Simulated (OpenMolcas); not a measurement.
# Mn⁴⁺ among point charges: CASSCF and CASPT2 levels and susceptibility

How does a field of 4 point charges split the states of Mn⁴⁺, and what χT follows?

The numbers are computed with OpenMolcas 26.06 (state-averaged CASSCF and CASPT2, spin-orbit coupling by RASSI with atomic mean-field integrals), except any that are marked as measured or tabulated.

## Step 1: What is computed

* Species: Mn⁴⁺ (manganese, Z = 25, 21 electrons)
* Basis: ANO-RCC-VDZP [5s4p2d1f], 34 functions
* Scalar Hamiltonian: DKH2, point nucleus
* Inactive shells: 1s 2s 2p 3s 3p
* Active space: 3 electrons in 5 orbitals (3d)
* Some configurations of this space: 3d3
* Orbitals: optimised for each spin and parity, averaged over all roots

The outer shells:

3d3
```
3d [↑ ][↑ ][↑ ][  ][  ]
```

The ion sits among 4 point charges of -1.3 e arranged as a tetrahedron (Td), 1.67 Å from the ion.

Each step is its own input file, run in one work folder so that later steps find the files of earlier ones. Labels, J, g values, rates, χT and fits are worked out afterwards by a script from the matrices that RASSI stores.

## Step 2: Basis and integrals

Contents of a.inp:

```
&GATEWAY
Coord
1

Mn 0.0 0.0 0.0
Basis=ANO-RCC-VDZP
Group=NoSym
NoMove
AngMom=0.0 0.0 0.0
AMFI
XField
4 Angstrom 0
0.964175 0.964175 0.964175 -1.300000
0.964175 -0.964175 -0.964175 -1.300000
-0.964175 0.964175 -0.964175 -1.300000
-0.964175 -0.964175 0.964175 -1.300000
&SEWARD
```

Run with:

```sh
> OMP_NUM_THREADS=1 MOLCAS_MEM=1689 MOLCAS_PROJECT=a pymolcas a.inp > a.log
```

What it wrote:

```text
Basis set label: MN.ANO-RCC...5S4P2D1F.

      Electronic valence basis set:
      ------------------
      Associated Effective Charge  25.000000 au
      Associated Actual Charge     25.000000 au
      Nuclear Model: Point charge

      Shell  nPrim  nBasis  Cartesian Spherical Contaminant
         s      21       5        X
         p      15       4        X
         d      10       2                 X
         f       6       1                 X
                  Relativistic Douglas-Kroll-Hess integrals:
                    - DKH order of Hamiltonian: 2
                    - DKH order of Properties : 0
                  Atomic mean-field integrals
```

## Step 3: CASSCF: quartets, 10 roots

Contents of a.inp:

```
&RASSCF
FileOrb=start.orb
Symmetry=1
Spin=4
nActEl=3 0 0
Inactive=9
Ras2=5
CIRoot=10 10 1
SDav=10
CIMx=300
Iter=120 100
PrWF=0.3
OrbListing=Nothing
MaxOrb=0
>>> COPY $Project.JobIph JOB001
```

start.orb holds the contracted functions of the basis, ordered by shell, or the orbitals of the step before.

What it wrote:

```text
Wave function specifications:
      -----------------------------

      Number of closed shell electrons          18
      Number of electrons in active shells       3
      Max number of holes in RAS1 space          0
      Max nr of electrons in RAS3 space          0
      Number of inactive orbitals                9
      Number of active orbitals                  5
      Number of secondary orbitals              20
      Spin quantum number                      1.5
      State symmetry                             1
Orbital specifications:
      -----------------------

      Symmetry species                           1
                                                 a
      Frozen orbitals                            0
      Inactive orbitals                          9
      Active orbitals                            5
      RAS1 orbitals                              0
      RAS2 orbitals                              5
      RAS3 orbitals                              0
      Secondary orbitals                        20
      Deleted orbitals                           0
      Number of basis functions                 34
      Number of CSFs                            10
      Number of root(s) required                10
      Iter CI   SX   CI       RASSCF       Energy    max ROT     max BLB   max BLB  Level Ln srch  Step   QN
          iter iter root      energy       change     param      element    value   shift minimum  type update
 Nr of preliminary CI iterations:   1
      Total energies have been shifted. Add                -1000.00 au
        1   1    7    0  -159.71388725    0.00E+00  -2.34E-01*   8  21 1 -5.91E-01*  0.00   0.00    SX    NO
        2   1    6    0  -160.10324712   -3.89E-01* -4.02E-02    7  20 1  2.08E-01*  0.00   0.00    SX    NO
        3   1    6    0  -160.11630935   -1.31E-02* -2.70E-02    8  21 1 -4.40E-02*  0.00   0.00    SX    NO
        4   1    6    0  -160.11829205   -1.98E-03* -1.18E-02    7  20 1  2.42E-02*  0.00   0.00    SX    NO
        5   1    5    0  -160.11869892   -4.07E-04* -3.73E-03    7  20 1 -1.10E-02*  0.00   0.67    QN   YES
        6   1    4    0  -160.11882987   -1.31E-04* -1.88E-04    7  20 1 -3.03E-04*  0.00   1.03    QN   YES
        7   1    4    0  -160.11883003   -1.66E-07*  8.84E-05   10  19 1 -5.61E-05   0.00   0.80    QN   YES
        8   1    4    0  -160.11883005   -1.79E-08*  6.51E-06    7  11 1  9.22E-06   0.00   0.96    QN   YES
        9   1    3    0  -160.11883005   -2.49E-10   1.05E-06    9  10 1  3.04E-06   0.00   1.10    QN   YES
      Convergence after  9 iterations
       10   1    3    0  -160.11883005   -1.30E-11   1.05E-06    8  13 1  3.72E-07   0.00   1.10    QN   YES
      Natural orbitals and occupation numbers for root  1
      sym 1:   0.051728   0.051728   1.000000   0.948272   0.948272
      Natural orbitals and occupation numbers for root  2
      sym 1:   0.135045   0.864955   1.000000   0.135045   0.864955
      Natural orbitals and occupation numbers for root  3
      sym 1:   0.949747   0.050253   0.949747   0.050253   1.000000
::    RASSCF root number  1 Total energy:  -1160.15084184
::    RASSCF root number  2 Total energy:  -1160.15084184
::    RASSCF root number  3 Total energy:  -1160.15084184
::    RASSCF root number  4 Total energy:  -1160.14462468
::    RASSCF root number  5 Total energy:  -1160.14462468
::    RASSCF root number  6 Total energy:  -1160.14462468
::    RASSCF root number  7 Total energy:  -1160.13692326
::    RASSCF root number  8 Total energy:  -1160.05499255
::    RASSCF root number  9 Total energy:  -1160.05499255
::    RASSCF root number 10 Total energy:  -1160.05499255
```

## Step 4: Reference wave functions, doublets, 40 roots

Contents of a.inp:

```
&RASSCF
FileOrb=start.orb
Symmetry=1
Spin=2
nActEl=3 0 0
Inactive=9
Ras2=5
CIRoot=40 40 1
SDav=40
CIMx=300
Iter=120 100
PrWF=0.3
OrbListing=Nothing
MaxOrb=0
>>> COPY $Project.JobIph JOB002
```

Run with:

```sh
> OMP_NUM_THREADS=1 MOLCAS_MEM=1689 MOLCAS_PROJECT=a pymolcas a.inp > a.log
```

What it wrote:

```text
Wave function specifications:
      -----------------------------

      Number of closed shell electrons          18
      Number of electrons in active shells       3
      Max number of holes in RAS1 space          0
      Max nr of electrons in RAS3 space          0
      Number of inactive orbitals                9
      Number of active orbitals                  5
      Number of secondary orbitals              20
      Spin quantum number                      0.5
      State symmetry                             1
Orbital specifications:
      -----------------------

      Symmetry species                           1
                                                 a
      Frozen orbitals                            0
      Inactive orbitals                          9
      Active orbitals                            5
      RAS1 orbitals                              0
      RAS2 orbitals                              5
      RAS3 orbitals                              0
      Secondary orbitals                        20
      Deleted orbitals                           0
      Number of basis functions                 34
      Number of CSFs                            40
      Number of root(s) required                40
      Iter CI   SX   CI       RASSCF       Energy    max ROT     max BLB   max BLB  Level Ln srch  Step   QN
          iter iter root      energy       change     param      element    value   shift minimum  type update
 Nr of preliminary CI iterations:   1
      Total energies have been shifted. Add                -1000.00 au
        1   1    5    0  -159.98562364    0.00E+00  -1.44E-02   10  23 1 -1.19E-02*  0.00   0.00    SX    NO
        2   1    5    0  -159.98628989   -6.66E-04* -4.40E-03    9  20 1 -1.20E-02*  0.00   0.00    SX    NO
        3   1    5    0  -159.98637190   -8.20E-05*  2.17E-03    9  20 1  4.75E-03*  0.00   0.00    SX    NO
        4   1    5    0  -159.98638893   -1.70E-05*  9.97E-04    9  20 1 -2.23E-03*  0.00   0.00    SX    NO
        5   1    5    0  -159.98639264   -3.70E-06*  3.15E-04    9  20 1  1.03E-03*  0.00   0.68    QN   YES
        6   1    3    0  -159.98639366   -1.03E-06* -5.63E-06    9  20 1  3.57E-06   0.00   1.00    QN   YES
        7   1    3    0  -159.98639366   -4.73E-11   1.47E-06   10  19 1  9.56E-07   0.00   0.76    QN   YES
      Convergence after  7 iterations
        8   1    3    0  -159.98639366   -6.82E-12   1.47E-06    8  10 1 -2.00E-07   0.00   0.76    QN   YES
      Natural orbitals and occupation numbers for root  1
      sym 1:   0.340476   0.269329   1.267218   0.366051   0.756927
      Natural orbitals and occupation numbers for root  2
      sym 1:   0.310095   0.381242   0.756927   0.284519   1.267218
      Natural orbitals and occupation numbers for root  3
      sym 1:   0.523957   0.460017   0.723341   0.492601   0.800084
::    RASSCF root number  1 Total energy:  -1160.05646444
::    RASSCF root number  2 Total energy:  -1160.05646444
::    RASSCF root number  3 Total energy:  -1160.05535953
::    RASSCF root number  4 Total energy:  -1160.05535953
::    RASSCF root number  5 Total energy:  -1160.05535953
::    RASSCF root number  6 Total energy:  -1160.05367816
::    RASSCF root number  7 Total energy:  -1160.05367816
::    RASSCF root number  8 Total energy:  -1160.05367816
::    RASSCF root number  9 Total energy:  -1160.05152491
::    RASSCF root number 10 Total energy:  -1160.02663186
::    RASSCF root number 11 Total energy:  -1160.02663186
::    RASSCF root number 12 Total energy:  -1160.02663186
::    RASSCF root number 13 Total energy:  -1160.02440705
::    RASSCF root number 14 Total energy:  -1160.02440705
::    RASSCF root number 15 Total energy:  -1160.02440705
::    RASSCF root number 16 Total energy:  -1160.02350297
::    RASSCF root number 17 Total energy:  -1160.02350297
::    RASSCF root number 18 Total energy:  -1160.02350297
::    RASSCF root number 19 Total energy:  -1160.02287924
::    RASSCF root number 20 Total energy:  -1160.02287924
::    RASSCF root number 21 Total energy:  -1160.01758405
::    RASSCF root number 22 Total energy:  -1160.01758405
::    RASSCF root number 23 Total energy:  -1160.01758405
::    RASSCF root number 24 Total energy:  -1160.01169186
::    RASSCF root number 25 Total energy:  -1160.01169186
::    RASSCF root number 26 Total energy:  -1160.01024409
::    RASSCF root number 27 Total energy:  -1160.01024409
::    RASSCF root number 28 Total energy:  -1160.01024409
::    RASSCF root number 29 Total energy:  -1159.93369390
::    RASSCF root number 30 Total energy:  -1159.93369390
```

## Step 5: RASSI: spin-orbit coupling between the states

Contents of a.inp:

```
&RASSI
NrOfJobIphs=2 10 40
1 2 3 4 5 6 7 8 9 10
1 2 3 4 5 6 7 8 9 10 11 12 13 14 15 16 17 18 19 20 21 22 23 24 25 26 27
28 29 30 31 32 33 34 35 36 37 38 39 40
IphNames
JOB001
JOB002
EJob
SpinOrbit
DIPRint=1.0
SOCoupling=1000.0
Subsets=2
Property=9
'ANGMOM' 1 'ANGMOM' 2 'ANGMOM' 3 'MLTPL  1' 1 'MLTPL  1' 2 'MLTPL  1' 3
'AMFI' 1 'AMFI' 2 'AMFI' 3
SOProperty=3
'ANGMOM' 1 'ANGMOM' 2 'ANGMOM' 3
```

What it wrote:

```text
SPIN-FREE ENERGIES:
  (Shifted by EMIN (a.u.) =      -1160.1508418420)

 SF State       Relative EMIN(au)   Rel lowest level(eV)    D:o, cm**(-1)      L_eff

     1             0.0000000000        0.0000000000              0.0000         3.0
     2             0.0000000000        0.0000000000              0.0000         3.0
     3             0.0000000000        0.0000000000              0.0000         3.0
     4             0.0062171597        0.1691775343           1364.5088         3.0
     5             0.0062171597        0.1691775343           1364.5088         3.0
     6             0.0062171597        0.1691775343           1364.5088         3.0
     7             0.0139185836        0.3787439539           3054.7760         3.0
    11             0.0943774037        2.5681399861          20713.4459         4.0
    12             0.0943774037        2.5681399861          20713.4459         4.0
    13             0.0954823143        2.5982061333          20955.9457         4.0
    14             0.0954823143        2.5982061333          20955.9457         4.0
    15             0.0954823143        2.5982061333          20955.9457         4.0
    10             0.0958492876        2.6081919865          21036.4871         1.0
     8             0.0958492876        2.6081919865          21036.4871         1.0
     9             0.0958492876        2.6081919865          21036.4871         1.0
    16             0.0971636829        2.6439585037          21324.9635         4.0
    17             0.0971636829        2.6439585037          21324.9635         4.0
    18             0.0971636829        2.6439585037          21324.9635         4.0
    19             0.0993169321        2.7025513993          21797.5471         4.0
    20             0.1242099833        3.3799258324          27260.9403         3.0
    21             0.1242099833        3.3799258324          27260.9403         3.0
    22             0.1242099833        3.3799258324          27260.9403         3.0
    23             0.1264347904        3.4404659164          27749.2290         5.0
    24             0.1264347904        3.4404659164          27749.2290         5.0
    25             0.1264347904        3.4404659164          27749.2290         5.0
    26             0.1273388681        3.4650671238          27947.6511         4.8
    27             0.1273388681        3.4650671238          27947.6511         4.8
    28             0.1273388681        3.4650671238          27947.6511         4.8
    29             0.1279626026        3.4820398048          28084.5450         4.9
    30             0.1279626026        3.4820398048          28084.5450         4.9
    31             0.1332577929        3.6261292738          29246.7050         4.0
    32             0.1332577929        3.6261292738          29246.7050         4.0
    33             0.1332577929        3.6261292738          29246.7050         4.0
    34             0.1391499781        3.7864638015          30539.8902         2.2
    35             0.1391499781        3.7864638015          30539.8902         2.2
    36             0.1405977476        3.8258596164          30857.6388         2.4
    37             0.1405977476        3.8258596164          30857.6388         2.4
    38             0.1405977476        3.8258596164          30857.6388         2.4
    39             0.2171479432        5.9088965558          47658.4648         3.0
    40             0.2171479432        5.9088965558          47658.4648         3.0
Eigenvalues of complex Hamiltonian:
   -----------------------------------
  (Shifted by EMIN (a.u.) =      -1160.1508418420)

 SO State       Relative EMIN(au)   Rel lowest level(eV)    D:o, cm**(-1)     J-value

     1            -0.0023942901        0.0000000000              0.0000         1.6
     2            -0.0023942901        0.0000000000              0.0000         1.7
     3            -0.0023942901        0.0000000000              0.0000         1.7
     4            -0.0023942901        0.0000000000              0.0000         1.8
     5            -0.0016783388        0.0194820265            157.1331         2.2
     6            -0.0016783388        0.0194820265            157.1331         2.2
     7             0.0003099192        0.0735852822            593.5053         2.7
     8             0.0003099192        0.0735852822            593.5053         2.7
     9             0.0003099192        0.0735852822            593.5053         2.7
    10             0.0003099192        0.0735852822            593.5053         2.7
    11             0.0021007357        0.1223158825            986.5441         3.3
    12             0.0021007357        0.1223158825            986.5441         3.3
    13             0.0055324604        0.2156978698           1739.7206         2.6
    14             0.0055324604        0.2156978698           1739.7206         2.6
    15             0.0056065958        0.2177151961           1755.9915         2.6
    16             0.0056065958        0.2177151961           1755.9915         2.6
    17             0.0056065958        0.2177151961           1755.9915         2.6
    18             0.0056065958        0.2177151961           1755.9915         2.5
    19             0.0069090090        0.2531556642           2041.8381         3.1
    20             0.0069090090        0.2531556642           2041.8381         3.1
    21             0.0075075671        0.2694432602           2173.2065         2.9
    22             0.0075075671        0.2694432602           2173.2065         3.0
    23             0.0075075671        0.2694432602           2173.2065         3.8
    24             0.0075075671        0.2694432602           2173.2065         3.7
    25             0.0145739702        0.4617298852           3724.1027         2.9
    26             0.0145739702        0.4617298852           3724.1027         3.5
    27             0.0145739702        0.4617298852           3724.1027         3.5
    28             0.0145739702        0.4617298852           3724.1027         2.9
    29             0.0934798366        2.6088678911          21041.9386         2.8
    30             0.0934798366        2.6088678911          21041.9386         2.8
    31             0.0934798366        2.6088678911          21041.9386         3.1
    32             0.0934798366        2.6088678911          21041.9386         3.1
    33             0.0940222327        2.6236272414          21160.9808         2.8
    34             0.0940222327        2.6236272414          21160.9808         2.8
    35             0.0940391010        2.6240862525          21164.6830         0.4
    36             0.0940391010        2.6240862525          21164.6830         0.4
    37             0.0947312101        2.6429195007          21316.5834         1.2
    38             0.0947312101        2.6429195007          21316.5834         1.2
    39             0.0947312101        2.6429195007          21316.5834         1.2
    40             0.0947312101        2.6429195007          21316.5834         1.2
    41             0.0960898020        2.6798886677          21614.7598         3.0
Weights of the five most important spin-orbit-free states for each spin-orbit state.

 SO State  Total energy (au)           Spin-free states, spin, and weights
 -------------------------------------------------------------------------------------------------------
    1        -0.002394       3 1.5  0.3721    2 1.5  0.3162    1 1.5  0.2182    5 1.5  0.0393    4 1.5  0.0263
    2        -0.002394       3 1.5  0.3561    1 1.5  0.3026    2 1.5  0.2478    5 1.5  0.0476    6 1.5  0.0301
    3        -0.002394       2 1.5  0.3383    1 1.5  0.3161    3 1.5  0.2521    4 1.5  0.0438    6 1.5  0.0352
    4        -0.002394       1 1.5  0.3718    2 1.5  0.3063    3 1.5  0.2284    4 1.5  0.0381    6 1.5  0.0309
    5        -0.001678       2 1.5  0.3253    3 1.5  0.3253    1 1.5  0.3253    5 1.5  0.0080    4 1.5  0.0080
    6        -0.001678       1 1.5  0.3253    2 1.5  0.3253    3 1.5  0.3253    4 1.5  0.0080    5 1.5  0.0080
    7         0.000310       3 1.5  0.5345    2 1.5  0.1893    1 1.5  0.1830    6 1.5  0.0351    5 1.5  0.0285
    8         0.000310       3 1.5  0.5334    1 1.5  0.2379    2 1.5  0.1356    6 1.5  0.0377    5 1.5  0.0269
    9         0.000310       2 1.5  0.4749    1 1.5  0.3617    3 1.5  0.0703    4 1.5  0.0344    5 1.5  0.0339
   10         0.000310       1 1.5  0.4265    2 1.5  0.4094    3 1.5  0.0710    4 1.5  0.0329    5 1.5  0.0325
   11         0.002101       3 1.5  0.3159    2 1.5  0.3159    1 1.5  0.3159    5 1.5  0.0172    4 1.5  0.0172
   12         0.002101       3 1.5  0.3159    2 1.5  0.3159    1 1.5  0.3159    4 1.5  0.0172    6 1.5  0.0172
```

These steps: 10 s of run time, 1 thread, shared host.

Spin-free states, with their symmetry labels:

| state | degeneracy | E (cm-1) | free-ion L (%) |
| --- | --- | --- | --- |
| 4T1 | 3 | 0 | F (100) |
| 4T2 | 3 | 1365 | F (100) |
| 4A2 | 1 | 3055 | F (100) |
| 2E | 2 | 20713 | G (90) |
| 2T2 | 3 | 20956 | G (99) |
| 4T1 | 3 | 21036 | P (100) |
| 2T1 | 3 | 21325 | G (96) |
| 2A1 | 1 | 21798 | G (100) |
| 2T1 | 3 | 27261 | P (64) |
| 2T1 | 3 | 27749 | H (98) |
| 2T2 | 3 | 27948 | H (90) |
| 2E | 2 | 28085 | H (92) |
| 2T1 | 3 | 29247 | H (63) |
| 2E | 2 | 30540 | D (96) |
| 2T2 | 3 | 30858 | D (90) |
| 2T1 | 3 | 47658 | F (100) |
| 2T2 | 3 | 47800 | F (100) |
| 2A2 | 1 | 48134 | F (100) |
| 2T2 | 3 | 74388 | D (100) |
| 2E | 2 | 74755 | D (100) |

With spin-orbit coupling:

```tsv
E (cm-1)	Degeneracy	Label	2S+1	g
0.0	4	Γ8	4	
157.1	2	Γ7	4	1.59 1.59 1.59
593.5	4	Γ8	4	
986.5	2	Γ6	4	3.00 3.00 3.00
1740	2	Γ7	4	3.59 3.59 3.59
1756	4	Γ8	4	
2042	2	Γ6	4	1.00 1.00 1.00
2173	4	Γ8	4	
3724	4	Γ8	4	
21042	4	Γ8	2	
21161	2	Γ7	2	2.61 2.61 2.61
21165	2	Γ6	4	2.65 2.65 2.65
21317	4	Γ8	4	
21615	2	Γ6	2	1.34 1.34 1.34
21674	4	Γ8	2	
21760	2	Γ7	4	2.66 2.66 2.66
21770	4	Γ8	4	
21995	4	Γ8	2	
22340	2	Γ6	2	3.30 3.30 3.30
27591	2	Γ6	2	1.52 1.52 1.52
27778	4	Γ8	2	
28064	4	Γ8	2	
28472	2	Γ6	2	3.87 3.87 3.87
28517	4	Γ8	2
```

Principal g values are given for doublets only; a zero marks a field direction without first-order Zeeman splitting.

Powder χT (cm³ K/mol): 0.14 at 2 K, 0.14 at 5 K, 0.15 at 10 K, 0.17 at 20 K, 0.23 at 50 K, 0.34 at 100 K, 0.46 at 150 K, 0.58 at 200 K, 0.69 at 250 K, 0.81 at 300 K.

A ligand-field fit to the states below 45000 cm-1 gives 10Dq = -1715 cm-1, B = 1330 cm-1 and C = 5005 cm-1 (C/B = 3.76), with a deviation of 36 cm-1.

Orbitals of the lowest block (energies include the constant potential of the surroundings):

| shell | space | energy (hartree) | mean occupation | ⟨r²⟩ (bohr²) |
| --- | --- | --- | --- | --- |
| 1s | inactive | -243.0433 | 2.000 | 0.00495 |
| 2s | inactive | -30.1497 | 2.000 | 0.0909 |
| 2p | inactive | -25.5038 | 6.000 | 0.0744 |
| 3s | inactive | -4.3510 | 2.000 | 0.817 |
| 3p | inactive | -2.9307 | 6.000 | 0.896 |
| 3d | RAS2 |  | 3.000 | 1.14 |

(Part 1 of 2 ends here.)

Run times: of two timed runs behind this, the shorter took 4.2 s of wall time and the longer 10 s, on one thread (processor not recorded).
